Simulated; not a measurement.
## Molecular dynamics of SrLiAlF$_{6}$

The input (input.yaml):

```yaml
crystal:
  lattice:
    - [5.040376, 0.0, 0.0]
    - [-2.520188, 4.365093, 0.0]
    - [0.0, 0.0, 10.246602]
  atoms:
    - { symbol: Li, position: [0.3333333, 0.6666667, 0.25] }
    - { symbol: Li, position: [0.6666667, 0.3333333, 0.75] }
    - { symbol: Sr, position: [0.0, 0.0, 0.0] }
    - { symbol: Sr, position: [0.0, 0.0, 0.5] }
    - { symbol: Al, position: [0.6666667, 0.3333333, 0.25] }
    - { symbol: Al, position: [0.3333333, 0.6666667, 0.75] }
    - { symbol: F, position: [0.3860678, 0.0279361, 0.1489532] }
    - { symbol: F, position: [0.6139322, 0.6418683, 0.6489532] }
    - { symbol: F, position: [0.3581317, 0.9720639, 0.6489532] }
    - { symbol: F, position: [0.0279361, 0.3860678, 0.6489532] }
    - { symbol: F, position: [0.9720639, 0.6139322, 0.3510468] }
    - { symbol: F, position: [0.9720639, 0.3581317, 0.1489532] }
    - { symbol: F, position: [0.6418683, 0.6139322, 0.1489532] }
    - { symbol: F, position: [0.6418683, 0.0279361, 0.3510468] }
    - { symbol: F, position: [0.0279361, 0.6418683, 0.8510468] }
    - { symbol: F, position: [0.3860678, 0.3581317, 0.3510468] }
    - { symbol: F, position: [0.6139322, 0.9720639, 0.8510468] }
    - { symbol: F, position: [0.3581317, 0.3860678, 0.8510468] }
basis:
  ecutwfc: 420.0
kpoints:
  mp_grid: { grid: [3, 3, 1] }
hamiltonian:
  xc: pbe
scf:
  occupations: { method: fermi_dirac, width: 0.05 }
  lower_state_search: "off"
md:
  timestep: 1
  n_steps: 90
  ensemble: nvt_langevin
  temperature: 1500.0
  initial_velocities: maxwell_boltzmann
  seed: 372353
  friction: 0.5
```

Launched with:

```bash
$ dft run input.yaml --threads 1 --pin off --max-ram 3072MiB --backend cpu --events-out ev --progress --plain --runs-dir out
```

It starts from an unrelaxed structure (largest force component 0.23 eV/Å).

Output, in part (step lines):

```
md step     0: t =     0.00 fs  T =  1416.7 K  F+E_penalty+E_count = -18304.14296329 eV  E_kin = 3.296130 eV  (9 SCF iters)
md step     1: t =     1.00 fs  T =  1644.7 K  F+E_penalty+E_count = -18304.13645229 eV  E_kin = 3.826723 eV  (7 SCF iters)
md step     2: t =     2.00 fs  T =  1883.8 K  F+E_penalty+E_count = -18304.11601835 eV  E_kin = 4.383066 eV  (7 SCF iters)
md step     3: t =     3.00 fs  T =  2223.8 K  F+E_penalty+E_count = -18304.07140450 eV  E_kin = 5.174181 eV  (7 SCF iters)
md step     4: t =     4.00 fs  T =  1899.1 K  F+E_penalty+E_count = -18304.01897942 eV  E_kin = 4.418587 eV  (7 SCF iters)
md step     5: t =     5.00 fs  T =  1480.7 K  F+E_penalty+E_count = -18303.97181009 eV  E_kin = 3.445127 eV  (7 SCF iters)
md step     6: t =     6.00 fs  T =  1272.0 K  F+E_penalty+E_count = -18303.91187596 eV  E_kin = 2.959614 eV  (8 SCF iters)
md step     7: t =     7.00 fs  T =  1685.4 K  F+E_penalty+E_count = -18303.83032181 eV  E_kin = 3.921445 eV  (7 SCF iters)
[... lines left out ...]
md step    89: t =    89.00 fs  T =  1181.6 K  F+E_penalty+E_count = -18301.95487395 eV  E_kin = 2.749211 eV  (7 SCF iters)
md step    90: t =    90.00 fs  T =  1528.8 K  F+E_penalty+E_count = -18301.92823848 eV  E_kin = 3.557101 eV  (7 SCF iters)
```

The steps, from the saved trajectory:

| time (fs) | T (K) | potential energy less start (eV) |
| --- | --- | --- |
| 0.0 | 1417 | 0.000 |
| 3.0 | 2224 | 0.072 |
| 6.0 | 1272 | 0.231 |
| 9.0 | 1366 | 0.471 |
| 12.0 | 1513 | 0.716 |
| 15.0 | 1036 | 0.804 |
| 18.0 | 1482 | 0.893 |
| 21.0 | 1438 | 0.918 |
| 24.0 | 1884 | 0.825 |
| 27.0 | 1987 | 0.792 |
| 30.0 | 1125 | 0.937 |
| 33.0 | 1362 | 0.957 |
| 36.0 | 1345 | 0.870 |
| 39.0 | 1374 | 0.993 |
| 42.0 | 2031 | 1.263 |
| 45.0 | 1419 | 1.286 |
| 48.0 | 1511 | 1.234 |
| 51.0 | 1646 | 1.383 |
| 54.0 | 1429 | 1.573 |
| 57.0 | 1031 | 1.837 |
| 60.0 | 1297 | 1.888 |
| 63.0 | 1194 | 2.025 |
| 66.0 | 1648 | 1.808 |
| 69.0 | 1405 | 1.779 |
| 72.0 | 995 | 1.851 |
| 75.0 | 1162 | 1.892 |
| 78.0 | 1319 | 2.048 |
| 81.0 | 1336 | 2.194 |
| 84.0 | 1966 | 2.321 |
| 87.0 | 1905 | 2.246 |
| 90.0 | 1529 | 2.215 |

The run went to its last step. A run of 0.09 ps of so small a system gives no equilibrium averages. The friction is so strong that the motion is overdamped, so the time scale means little. Limits of this set-up: coarse k mesh.

Mean squared displacements from the first frame to the last, about the centre of mass: Li 0.11 Å², Sr 0.01 Å², Al 0.03 Å², F 0.04 Å².

Last frame:

```xyz
18
Lattice="5.0404 0.0000 0.0000 -2.5202 4.3651 0.0000 0.0000 0.0000 10.2466" Properties=species:S:1:pos:R:3
Li -0.177 3.142 2.481
Li 2.784 1.416 7.927
Sr -0.028 -0.053 -0.054
Sr 0.019 -0.115 5.160
Al 2.644 1.576 2.707
Al 0.074 2.923 7.633
F 1.686 0.036 1.486
F 1.796 2.601 6.811
F -0.548 4.193 6.821
F -0.800 1.718 6.678
F 3.450 2.747 3.657
F 3.912 1.670 1.534
F 1.750 2.820 1.486
F 3.105 0.035 3.644
F -1.423 2.791 8.773
F 1.089 1.602 3.835
F 0.476 4.285 9.016
F 0.784 1.510 8.585
```

The run took 11 min on 1 thread of Arm Neoverse V1, with other jobs on the host, peak memory 0.47 GiB.
